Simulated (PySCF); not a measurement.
**C2Cl4F2: NMR shifts at several levels of theory**

How much do the NMR shifts of C2Cl4F2 (`FC(Cl)(Cl)C(F)(Cl)Cl`) depend on the level of theory, and what does each level cost?

Computed with PySCF 2.14.0, with density-fitted response routines of our own, on a single molecule in the gas phase. Atoms are numbered from 0 throughout.

**Measured values to compare with.**

University of Colorado NMR facility, 19F NMR Reference Standards reports: ¹⁹F shift of F0, F5 against CFCl3 (phase not stated) -67.8 ppm.

The results are compared with them further down.

## 1. Starting geometry

8 atoms, charge 0, multiplicity 1; geometry from: GFN2-xTB.

Bonds of the start (Å): F0–C1 1.35, C1–Cl2 1.77, C1–Cl3 1.77, C1–C4 1.54, C4–F5 1.35, C4–Cl6 1.77, C4–Cl7 1.77.

## 2. Relaxing the molecule at PBE0-D3(BJ)/def2-SVP

Job settings and geometry (Å):

```
{"job": {"xc": "PBE0", "basis": "def2-SVP", "d3": "d3bj", "grid": 1, "kind": "geom"}, "charge": 0, "multiplicity": 1}
F      1.292942     0.718308    -1.042625
C      0.743024     0.207316     0.074008
Cl     1.706321    -1.191975     0.581539
Cl     0.740628     1.453939     1.325623
C     -0.702827    -0.235549    -0.219772
F     -0.697079    -1.198137    -1.159824
Cl    -1.637498     1.140477    -0.834177
Cl    -1.436454    -0.884968     1.250662
```

The program printed:

```text
step   0  E = -2115.01411293  max force = 0.016557
step   1  E = -2115.01520087  max force = 0.005023
step   2  E = -2115.01535133  max force = 0.000907
step   3  E = -2115.01536553  max force = 0.000302
optimisation converged
```

Run time: 33 s. Hardware: 1 thread, shared host.

Step by step:

```
step  energy from step 0 (eV)  largest force component (eV/Å)
   0                   0.0000                          0.8514
   1                  -0.0296                          0.2583
   2                  -0.0337                          0.0466
   3                  -0.0341                          0.0155
```

Distances of close pairs at the start and the end, largest changes first:

```csv
bond,before (Å),after (Å),change (Å)
C1–C4,1.540,1.566,+0.026
C4–F5,1.345,1.333,-0.012
F0–C1,1.346,1.334,-0.012
C4–Cl7,1.767,1.758,-0.009
C1–Cl3,1.767,1.758,-0.009
C4–Cl6,1.773,1.765,-0.008
C1–Cl2,1.773,1.765,-0.008
```

The end geometry stands in the next job.

| at the end point | value |
| --- | --- |
| point group (found at 0.08 Å tolerance) | C2 |
| rotational constants (GHz, main isotopes) | 1.241, 0.944, 0.849 |
| dipole moment (D) | 0.56 |

## 3. Shielding tensors: KT3/pcSseg-1

Job settings and geometry (Å):

```
{"job": {"kind": "nmr", "xc": "KT3", "basis": "pcSseg-1", "pop": false}, "charge": 0, "multiplicity": 1}
F      1.254930     0.701540    -1.047237
C      0.752161     0.213590     0.087544
Cl     1.707351    -1.188971     0.573187
Cl     0.794664     1.456836     1.329513
C     -0.718325    -0.236205    -0.209986
F     -0.661960    -1.177055    -1.152857
Cl    -1.636501     1.136009    -0.833653
Cl    -1.483262    -0.896333     1.228924
```

With the program's defaults for keys left out, this is: GIAO KT3/pcSseg-1 NMR shielding, non-relativistic, gas phase.

The program printed:

```text
coarse grid: 10840 points
cycle   1  E = -2132.1218953815  dE =  1.292e+00  |g| = 1.105e+00  |ddm| = 2.917e+00
cycle   2  E = -2131.1012741253  dE =  1.021e+00  |g| = 2.634e+00  |ddm| = 2.590e+00
cycle   3  E = -2132.3327155235  dE = -1.231e+00  |g| = 1.721e-01  |ddm| = 2.001e+00
cycle   4  E = -2132.3366956633  dE = -3.980e-03  |g| = 9.135e-02  |ddm| = 2.729e-01
cycle   5  E = -2132.3383902101  dE = -1.695e-03  |g| = 4.422e-02  |ddm| = 1.362e-01
cycle   6  E = -2132.3387676290  dE = -3.774e-04  |g| = 4.465e-03  |ddm| = 4.359e-02
cycle   7  E = -2132.3387721048  dE = -4.476e-06  |g| = 1.357e-03  |ddm| = 6.139e-03
final grid: 92608 points
cycle   8  E = -2132.4463731230  dE = -2.304e-04  |g| = 4.716e-02  |ddm| = 7.573e-02
cycle   9  E = -2132.4456587981  dE =  7.143e-04  |g| = 7.608e-02  |ddm| = 7.953e-02
cycle  10  E = -2132.4465989528  dE = -9.402e-04  |g| = 1.590e-02  |ddm| = 6.205e-02
cycle  11  E = -2132.4466505941  dE = -5.164e-05  |g| = 3.472e-03  |ddm| = 1.729e-02
cycle  12  E = -2132.4466530374  dE = -2.443e-06  |g| = 9.193e-04  |ddm| = 4.388e-03
cycle  13  E = -2132.4466532305  dE = -1.931e-07  |g| = 1.056e-04  |ddm| = 1.042e-03
cycle  14  E = -2132.4466532330  dE = -2.522e-09  |g| = 3.006e-05  |ddm| = 1.725e-04
cycle  15  E = -2132.4466532332  dE = -2.224e-10  |g| = 8.952e-06  |ddm| = 5.176e-05
converged SCF energy = -2132.4466532332

GIAO shielding tensors (ppm)
atom      isotropic    diamagn.    paramagn.     s11        s22        s33       span
  0 F      229.455     471.525    -242.071    153.114    252.485    282.765    129.650
  1 C       50.021     240.868    -190.847     34.613     56.075     59.376     24.763
  2 Cl     560.584    1146.269    -585.684    268.416    440.539    972.798    704.382
  3 Cl     549.485    1146.244    -596.759    267.432    411.914    969.108    701.675
  4 C       50.016     240.850    -190.834     34.645     56.127     59.275     24.630
  5 F      229.495     471.535    -242.039    153.208    252.720    282.558    129.350
  6 Cl     560.777    1146.267    -585.490    268.983    440.583    972.765    703.782
  7 Cl     548.953    1146.245    -597.292    266.559    410.878    969.422    702.863
```

Wall time 24 s (1 thread, shared host).

The references, computed at this level on geometries of the same kind, shield at (ppm): ¹³C TMS 182.3, ¹⁹F CFCl3 149.4, ³⁵Cl HCl 935. Their shielding less the atom's gives the shift. The references are single molecules in the gas phase, so shifts against H2O, NH3, PH3, H3PO4 or CFCl3 are not on the usual liquid scales and can be off by tens of ppm. Atoms listed in one row are averaged.

```csv
atoms,environment,σ (ppm),δ (ppm),measured
"C1, C4",fully substituted sp3 carbon bonded to 2 Cl and F,50.0,132.3,–
"F0, F5",fluorine on an sp3 carbon,229.5,-80.0,-67.8
"Cl2, Cl3, Cl6, Cl7",chlorine bonded to C,555,380,–
```

Sources of the measured values: University of Colorado NMR facility, 19F NMR Reference Standards, against CFCl3.

## 4. Shielding tensors: B97-D/pcSseg-1

The job, as its differences from that of step 3:

```diff
@@ -1,2 +1,2 @@
-{"job": {"kind": "nmr", "xc": "KT3", "basis": "pcSseg-1", "pop": false}, "charge": 0, "multiplicity": 1}
+{"job": {"kind": "nmr", "xc": "B97-D", "basis": "pcSseg-1", "pop": false}, "charge": 0, "multiplicity": 1}
 F      1.254930     0.701540    -1.047237
```

Method: GIAO B97-D/pcSseg-1 NMR shielding, non-relativistic, gas phase.

The program printed:

```text
coarse grid: 10840 points
cycle   1  E = -2116.3264007161  dE =  1.258e+00  |g| = 1.029e+00  |ddm| = 2.884e+00
cycle   2  E = -2115.3144481582  dE =  1.012e+00  |g| = 2.580e+00  |ddm| = 2.563e+00
cycle   3  E = -2116.5228208153  dE = -1.208e+00  |g| = 1.488e-01  |ddm| = 1.939e+00
cycle   4  E = -2116.5247436956  dE = -1.923e-03  |g| = 9.635e-02  |ddm| = 2.380e-01
cycle   5  E = -2116.5266756042  dE = -1.932e-03  |g| = 4.030e-02  |ddm| = 1.289e-01
cycle   6  E = -2116.5269679524  dE = -2.923e-04  |g| = 3.552e-03  |ddm| = 3.716e-02
cycle   7  E = -2116.5269705857  dE = -2.633e-06  |g| = 1.138e-03  |ddm| = 4.698e-03
final grid: 92608 points
cycle   8  E = -2116.5072242089  dE =  3.502e-05  |g| = 3.531e-02  |ddm| = 4.823e-02
cycle   9  E = -2116.5066093249  dE =  6.149e-04  |g| = 6.683e-02  |ddm| = 6.674e-02
cycle  10  E = -2116.5073932545  dE = -7.839e-04  |g| = 9.065e-03  |ddm| = 5.184e-02
cycle  11  E = -2116.5074111619  dE = -1.791e-05  |g| = 2.018e-03  |ddm| = 1.057e-02
cycle  12  E = -2116.5074119193  dE = -7.574e-07  |g| = 4.573e-04  |ddm| = 2.292e-03
cycle  13  E = -2116.5074119663  dE = -4.692e-08  |g| = 6.789e-05  |ddm| = 5.124e-04
cycle  14  E = -2116.5074119673  dE = -1.020e-09  |g| = 1.596e-05  |ddm| = 1.033e-04
cycle  15  E = -2116.5074119673  dE = -5.912e-11  |g| = 3.737e-06  |ddm| = 2.437e-05
converged SCF energy = -2116.5074119673

GIAO shielding tensors (ppm)
atom      isotropic    diamagn.    paramagn.     s11        s22        s33       span
  0 F      233.411     470.921    -237.509    158.474    259.869    281.891    123.417
  1 C       41.675     240.374    -198.699     25.769     47.673     51.582     25.813
  2 Cl     532.852    1145.259    -612.407    225.920    406.451    966.186    740.265
  3 Cl     521.143    1145.233    -624.090    225.276    376.566    961.587    736.312
  4 C       41.670     240.357    -198.688     25.803     47.720     51.486     25.683
  5 F      233.437     470.930    -237.493    158.526    260.080    281.704    123.178
  6 Cl     533.070    1145.257    -612.188    226.546    406.520    966.144    739.598
  7 Cl     520.518    1145.235    -624.717    224.250    375.372    961.931    737.680
```

Wall time 23 s (1 thread, shared host).

This run: δ C1 137.5, F0 -78.7, Cl2 399 ppm (means over like atoms).

## 5. NMR shieldings: PBE0/STO-3G

The job, as its differences from that of step 4:

```diff
@@ -1,2 +1,2 @@
-{"job": {"kind": "nmr", "xc": "B97-D", "basis": "pcSseg-1", "pop": false}, "charge": 0, "multiplicity": 1}
+{"job": {"kind": "nmr", "xc": "PBE0", "basis": "STO-3G", "pop": true}, "charge": 0, "multiplicity": 1}
 F      1.254930     0.701540    -1.047237
```

With the program's defaults for keys left out, this is: GIAO PBE0/STO-3G NMR shielding, non-relativistic, gas phase.

The program printed:

```text
coarse grid: 10840 points
cycle   1  E = -2091.7993459559  dE =  3.704e-01  |g| = 9.899e-01  |ddm| = 4.148e+00
cycle   2  E = -2091.2897836831  dE =  5.096e-01  |g| = 1.759e+00  |ddm| = 3.577e+00
cycle   3  E = -2092.1304136338  dE = -8.406e-01  |g| = 6.347e-02  |ddm| = 2.241e+00
cycle   4  E = -2092.1314991912  dE = -1.086e-03  |g| = 3.258e-02  |ddm| = 1.716e-01
cycle   5  E = -2092.1319751048  dE = -4.759e-04  |g| = 1.441e-03  |ddm| = 7.045e-02
cycle   6  E = -2092.1319761008  dE = -9.960e-07  |g| = 1.116e-04  |ddm| = 3.462e-03
final grid: 92608 points
cycle   7  E = -2092.0282843353  dE = -9.807e-07  |g| = 4.419e-03  |ddm| = 1.188e-02
cycle   8  E = -2092.0282791520  dE =  5.183e-06  |g| = 6.095e-03  |ddm| = 1.389e-02
cycle   9  E = -2092.0282902438  dE = -1.109e-05  |g| = 6.671e-05  |ddm| = 8.035e-03
cycle  10  E = -2092.0282902455  dE = -1.683e-09  |g| = 3.888e-05  |ddm| = 2.329e-04
cycle  11  E = -2092.0282902462  dE = -6.717e-10  |g| = 1.124e-06  |ddm| = 7.908e-05
converged SCF energy = -2092.0282902462

GIAO shielding tensors (ppm)
atom      isotropic    diamagn.    paramagn.     s11        s22        s33       span
  0 F      341.071     451.089    -110.018    260.912    368.805    393.498    132.585
  1 C      130.183     249.248    -119.065    105.266    135.154    150.129     44.863
  2 Cl     879.001    1125.773    -246.772    754.592    815.170   1067.241    312.649
  3 Cl     879.500    1125.706    -246.206    754.394    816.825   1067.281    312.887
  4 C      130.173     249.240    -119.067    105.277    135.176    150.066     44.790
  5 F      341.217     451.093    -109.876    260.614    369.190    393.845    133.231
  6 Cl     879.085    1125.772    -246.687    754.800    815.247   1067.208    312.408
  7 Cl     879.100    1125.709    -246.609    753.804    816.076   1067.420    313.615
```

It took 4.6 s on 1 thread, shared host.

This run: δ C1 104.5, F0 -36.7, Cl2 147 ppm (means over like atoms).

## 6. Nuclear shieldings: PBE0/6-31G

The job, as its differences from that of step 5:

```diff
@@ -1,2 +1,2 @@
-{"job": {"kind": "nmr", "xc": "PBE0", "basis": "STO-3G", "pop": true}, "charge": 0, "multiplicity": 1}
+{"job": {"kind": "nmr", "xc": "PBE0", "basis": "6-31G", "pop": true}, "charge": 0, "multiplicity": 1}
 F      1.254930     0.701540    -1.047237
```

Method: GIAO PBE0/6-31G NMR shielding, non-relativistic, gas phase.

The program printed:

```text
coarse grid: 10840 points
cycle   1  E = -2115.3170658272  dE =  1.649e+00  |g| = 1.033e+00  |ddm| = 3.472e+00
cycle   2  E = -2114.6697157170  dE =  6.474e-01  |g| = 2.075e+00  |ddm| = 3.743e+00
cycle   3  E = -2115.5947303464  dE = -9.250e-01  |g| = 8.200e-02  |ddm| = 2.320e+00
cycle   4  E = -2115.5959297144  dE = -1.199e-03  |g| = 2.805e-02  |ddm| = 9.572e-02
cycle   5  E = -2115.5960930024  dE = -1.633e-04  |g| = 5.927e-03  |ddm| = 3.975e-02
cycle   6  E = -2115.5961012002  dE = -8.198e-06  |g| = 8.333e-04  |ddm| = 1.026e-02
final grid: 92608 points
cycle   7  E = -2115.5491408840  dE = -1.005e-05  |g| = 6.384e-03  |ddm| = 1.684e-02
cycle   8  E = -2115.5491280220  dE =  1.286e-05  |g| = 1.024e-02  |ddm| = 1.737e-02
cycle   9  E = -2115.5491499174  dE = -2.190e-05  |g| = 3.653e-04  |ddm| = 1.069e-02
cycle  10  E = -2115.5491499542  dE = -3.677e-08  |g| = 9.562e-05  |ddm| = 6.921e-04
cycle  11  E = -2115.5491499559  dE = -1.752e-09  |g| = 5.172e-05  |ddm| = 1.822e-04
cycle  12  E = -2115.5491499565  dE = -6.030e-10  |g| = 3.565e-06  |ddm| = 7.769e-05
converged SCF energy = -2115.5491499565

GIAO shielding tensors (ppm)
atom      isotropic    diamagn.    paramagn.     s11        s22        s33       span
  0 F      249.445     472.742    -223.297    181.796    267.119    299.421    117.625
  1 C       66.359     252.086    -185.726     51.006     72.379     75.694     24.688
  2 Cl     579.450    1143.858    -564.408    285.128    458.817    994.406    709.278
  3 Cl     568.848    1143.617    -574.769    288.979    428.168    989.398    700.419
  4 C       66.358     252.066    -185.708     51.035     72.437     75.601     24.566
  5 F      249.488     472.758    -223.270    181.907    267.361    299.196    117.289
  6 Cl     579.648    1143.858    -564.210    285.683    458.887    994.375    708.692
  7 Cl     568.248    1143.616    -575.368    287.943    427.104    989.698    701.755
```

Run time: 9.5 s. Hardware: 1 thread, shared host.

This run: δ C1 133.2, F0 -72.1, Cl2 357 ppm (means over like atoms).

## 7. NMR shieldings: PBE0/6-31G*

The job, as its differences from that of step 6:

```diff
@@ -1,2 +1,2 @@
-{"job": {"kind": "nmr", "xc": "PBE0", "basis": "6-31G", "pop": true}, "charge": 0, "multiplicity": 1}
+{"job": {"kind": "nmr", "xc": "PBE0", "basis": "6-31G*", "pop": true}, "charge": 0, "multiplicity": 1}
 F      1.254930     0.701540    -1.047237
```

Method: GIAO PBE0/6-31G* NMR shielding, non-relativistic, gas phase.

The program printed:

```text
coarse grid: 10840 points
cycle   1  E = -2115.5300171965  dE =  1.433e+00  |g| = 1.014e+00  |ddm| = 3.287e+00
cycle   2  E = -2114.9682684928  dE =  5.617e-01  |g| = 2.009e+00  |ddm| = 2.458e+00
cycle   3  E = -2115.7514542904  dE = -7.832e-01  |g| = 6.453e-02  |ddm| = 1.667e+00
cycle   4  E = -2115.7518071264  dE = -3.528e-04  |g| = 4.427e-02  |ddm| = 1.016e-01
cycle   5  E = -2115.7522267207  dE = -4.196e-04  |g| = 1.057e-02  |ddm| = 5.729e-02
cycle   6  E = -2115.7522504841  dE = -2.376e-05  |g| = 1.491e-03  |ddm| = 1.291e-02
cycle   7  E = -2115.7522510278  dE = -5.437e-07  |g| = 2.494e-04  |ddm| = 2.034e-03
final grid: 92608 points
cycle   8  E = -2115.7054929676  dE = -1.491e-05  |g| = 6.748e-03  |ddm| = 1.687e-02
cycle   9  E = -2115.7054786583  dE =  1.431e-05  |g| = 1.117e-02  |ddm| = 1.371e-02
cycle  10  E = -2115.7055019754  dE = -2.332e-05  |g| = 5.607e-04  |ddm| = 8.540e-03
cycle  11  E = -2115.7055020419  dE = -6.648e-08  |g| = 2.903e-04  |ddm| = 1.102e-03
cycle  12  E = -2115.7055020615  dE = -1.965e-08  |g| = 3.493e-05  |ddm| = 3.380e-04
cycle  13  E = -2115.7055020618  dE = -2.296e-10  |g| = 6.460e-06  |ddm| = 4.317e-05
converged SCF energy = -2115.7055020618

GIAO shielding tensors (ppm)
atom      isotropic    diamagn.    paramagn.     s11        s22        s33       span
  0 F      268.258     470.523    -202.265    201.841    288.261    314.673    112.832
  1 C       66.052     246.370    -180.317     52.124     71.939     74.094     21.971
  2 Cl     604.637    1144.673    -540.036    319.000    492.511   1002.399    683.399
  3 Cl     593.623    1144.591    -550.969    319.137    465.218    996.513    677.376
  4 C       66.048     246.354    -180.306     52.159     72.008     73.977     21.818
  5 F      268.295     470.531    -202.236    201.959    288.476    314.450    112.492
  6 Cl     604.820    1144.671    -539.851    319.535    492.552   1002.374    682.839
  7 Cl     593.087    1144.593    -551.506    318.234    464.241    996.787    678.553
```

It took 16 s on 1 thread, shared host.

This run: δ C1 128.1, F0 -69.4, Cl2 331 ppm (means over like atoms).

## 8. Nuclear shieldings: PBE0/6-311+G(2d,p)

The job, as its differences from that of step 7:

```diff
@@ -1,2 +1,2 @@
-{"job": {"kind": "nmr", "xc": "PBE0", "basis": "6-31G*", "pop": true}, "charge": 0, "multiplicity": 1}
+{"job": {"kind": "nmr", "xc": "PBE0", "basis": "6-311+G(2d,p)", "pop": true}, "charge": 0, "multiplicity": 1}
 F      1.254930     0.701540    -1.047237
```

Level: GIAO PBE0/6-311+G(2d,p) NMR shielding, non-relativistic, gas phase.

The program printed:

```text
coarse grid: 10840 points
cycle   1  E = -2115.6873560097  dE =  1.331e+00  |g| = 9.938e-01  |ddm| = 3.854e+00
cycle   2  E = -2115.1221924789  dE =  5.652e-01  |g| = 2.018e+00  |ddm| = 2.077e+00
cycle   3  E = -2115.8857776703  dE = -7.636e-01  |g| = 8.200e-02  |ddm| = 1.703e+00
cycle   4  E = -2115.8859869428  dE = -2.093e-04  |g| = 6.888e-02  |ddm| = 3.806e-01
cycle   5  E = -2115.8869809012  dE = -9.940e-04  |g| = 1.525e-02  |ddm| = 1.593e-01
cycle   6  E = -2115.8870200731  dE = -3.917e-05  |g| = 2.877e-03  |ddm| = 3.318e-02
cycle   7  E = -2115.8870218388  dE = -1.766e-06  |g| = 6.437e-04  |ddm| = 1.427e-02
final grid: 92608 points
cycle   8  E = -2115.9336593965  dE = -4.374e-05  |g| = 4.573e-03  |ddm| = 5.850e-02
cycle   9  E = -2115.9336549836  dE =  4.413e-06  |g| = 6.687e-03  |ddm| = 1.445e-02
cycle  10  E = -2115.9336633709  dE = -8.387e-06  |g| = 1.095e-03  |ddm| = 1.014e-02
cycle  11  E = -2115.9336635705  dE = -1.996e-07  |g| = 2.334e-04  |ddm| = 1.352e-03
cycle  12  E = -2115.9336635796  dE = -9.113e-09  |g| = 1.198e-04  |ddm| = 4.200e-04
cycle  13  E = -2115.9336635825  dE = -2.879e-09  |g| = 1.460e-05  |ddm| = 1.362e-04
cycle  14  E = -2115.9336635825  dE = -3.774e-11  |g| = 3.614e-06  |ddm| = 4.519e-05
converged SCF energy = -2115.9336635825

GIAO shielding tensors (ppm)
atom      isotropic    diamagn.    paramagn.     s11        s22        s33       span
  0 F      248.949     472.286    -223.337    175.610    272.996    298.241    122.631
  1 C       53.426     249.510    -196.083     38.651     59.283     62.345     23.695
  2 Cl     566.006    1144.257    -578.251    267.970    445.923    984.124    716.154
  3 Cl     550.145    1146.135    -595.990    261.290    414.225    974.919    713.629
  4 C       53.420     249.502    -196.082     38.688     59.320     62.252     23.564
  5 F      248.966     472.325    -223.358    175.708    273.205    297.985    122.277
  6 Cl     566.196    1144.252    -578.056    268.507    445.965    984.115    715.608
  7 Cl     549.629    1146.139    -596.510    260.445    413.226    975.215    714.770
```

Wall time 41 s (1 thread, shared host).

In short: δ C1 133.0, F0 -74.2, Cl2 390 ppm (means over like atoms).

## 9. Comparing the runs: NMR shifts

Shifts (ppm), means over like atoms, with basis size and wall time (the measured row can stand on another reference than the computed rows):

| run | C1 | F0 | Cl2 | functions | time |
| --- | --- | --- | --- | --- | --- |
| KT3/pcSseg-1 | 132.3 | -80.0 | 380 | 164 | 24 s |
| B97-D/pcSseg-1 | 137.5 | -78.7 | 399 | 164 | 23 s |
| PBE0/STO-3G | 104.5 | -36.7 | 147 | 56 | 4.6 s |
| PBE0/6-31G | 133.2 | -72.1 | 357 | 88 | 9.5 s |
| PBE0/6-31G* | 128.1 | -69.4 | 331 | 128 | 16 s |
| PBE0/6-311+G(2d,p) | 133.0 | -74.2 | 390 | 248 | 41 s |
| measured | – | -67.8 | – | – | – |

Measured: University of Colorado NMR facility, 19F NMR Reference Standards.

## 10. Summary of results

| quantity | value |
| --- | --- |
| point group | C2 |
| rotational constants (main isotopes) | 1.24, 0.94, 0.85 GHz |
| ¹³C shifts against TMS (KT3/pcSseg-1, means over atoms taken as alike) | 132.3 ppm |
| ¹⁹F shifts against CFCl3 (KT3/pcSseg-1, means over atoms taken as alike) | -80.0 ppm |
| ³⁵Cl shifts against HCl (KT3/pcSseg-1, means over atoms taken as alike) | 380 ppm |
| measured, and computed on the same scale | F0 δ -67.8, -80.0 ppm |
| range of the shift of Cl2 | 147 to 399 ppm |
| property runs in this session | 6, of which 0 failed and 1 gave unsound results |

**Reading.** Single values in the summary come from the first run of each kind that ended normally (KT3/pcSseg-1), which need not be the best level. Relaxing lowered the energy by 0.034 eV in 3 steps; the close pair that moved most is C1–C4, from 1.540 to 1.566 Å. C1, C4 stand next to heavy halogen, whose spin-orbit shielding this run leaves out, so the computed shift lies too far downfield, most of all for carbon beside Br or I. At KT3/pcSseg-1: Shielding is most anisotropic at Cl2, Cl3, Cl6, Cl7 (span 703 ppm, paramagnetic term -591 ppm). The one measured ¹⁹F shift is missed by -12.2 ppm (computed less measured, unscaled). Vibration, temperature and solvent are missing from the calculation, so part of the miss against the measured shifts is not the functional's. Across the 6 runs the shift of Cl2 (with its like atoms) moves most, between 147 (PBE0/STO-3G) and 399 ppm (B97-D/pcSseg-1). A minimal basis is unusable for shieldings, so that end is no result. For the one measured ¹⁹F shift, PBE0/6-31G* misses least (1.6 ppm, 16 s) and PBE0/STO-3G most (31.1 ppm, 4.6 s). One molecule ranks no method: errors cancel, and vibration and temperature are missing from all runs.
